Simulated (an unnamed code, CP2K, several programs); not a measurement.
Energy against volume for a 4-atom cell of AlInSb₂ (P-4m2) from a materials database, at fixed shape and fractional coordinates, computed by several methods (PBE and r2SCAN, where shown, with plane waves in the unnamed code); the cell shown is that of r2SCAN. With free coordinates or axes held, a curve is too stiff, and on another method's shape its minimum isn't the method's own volume. Space group P-4m2 (No. 115), tetragonal; a = 4.498 Å, c = 6.359 Å in the conventional setting, 32.16 Å³ an atom. Around Al lie 4 Sb at 2.69 Å; around In lie 4 Sb at 2.82 Å; around Sb lie 2 Al at 2.69 Å and 2 In at 2.82 Å. Calculated for a static, non-magnetic cell. Energies count from each curve's lowest point; fits are third-order Birch-Murnaghan.

```
CELL_PARAMETERS angstrom
4.49789 0.00000 0.00000
0.00000 4.49789 0.00000
0.00000 0.00000 6.35852
ATOMIC_POSITIONS crystal
Al 0.00000 0.00000 0.00000
In 0.50000 0.50000 0.50000
Sb 0.00000 0.50000 0.23303
Sb 0.50000 0.00000 0.76697
```

PBE/DZVP (CP2K), on the shape of the cell shown:

| V (Å³/atom) | E (meV/atom) |
| --- | --- |
| 28.301 | 137.64 |
| 30.230 | 44.88 |
| 32.160 | 3.78 |
| 34.089 | 0.00 |
| 36.019 | 21.84 |

V₀ = 33.36 Å³ an atom and B₀ = 42 GPa.

r2SCAN, on the shape of its own relaxed cell:

| V (Å³/atom) | E (meV/atom) |
| --- | --- |
| 30.230 | 20.11 |
| 31.195 | 4.74 |
| 32.160 | 0.00 |
| 33.125 | 4.26 |
| 34.089 | 16.12 |

V₀ = 32.16 Å³ an atom and B₀ = 50 GPa.

PBE, on the shape of its own relaxed cell:
```csv
V (Å³/atom),E (meV/atom)
31.114,17.98
32.107,4.24
33.100,0.00
34.093,3.77
35.086,13.96
```
V₀ = 33.10 Å³ an atom and B₀ = 42 GPa.

light PBE (260 eV and a coarse mesh), on the shape of the cell shown:
```tsv
V (Å³/atom)	E (meV/atom)
29.587	132.07
30.873	78.91
32.160	55.34
33.446	56.82
34.733	45.84
36.019	0.00
```
The points scatter about the fit by more than 0.3 meV an atom, since at so low a cutoff the number of plane waves jumps with the volume, so no fit is quoted.

Task: PBE/SZV (CP2K), on the shape of the cell shown, gives

| V (Å³/atom) | E (meV/atom) |
| --- | --- |
| 28.301 | 169.86 |
| 30.230 | 60.44 |
| 32.160 | 9.05 |
| 34.089 | 0.00 |
| 36.019 | 20.79 |

What equilibrium volume and bulk modulus follow?

Result: V₀ = 33.63 Å³ an atom and B₀ = 47 GPa.

Wall times with 4 atoms in the input, where recorded: PBE single point in the unnamed code (11 runs), 1.6 to 12 s each; r2SCAN single point in the unnamed code (5 runs), 22 to 25 s each. They ran on 2 threads of Arm Neoverse N1. The times give a sense of scale, and aren't a controlled comparison. The hosts were shared, so the times are rough. The unnamed code was a development build.
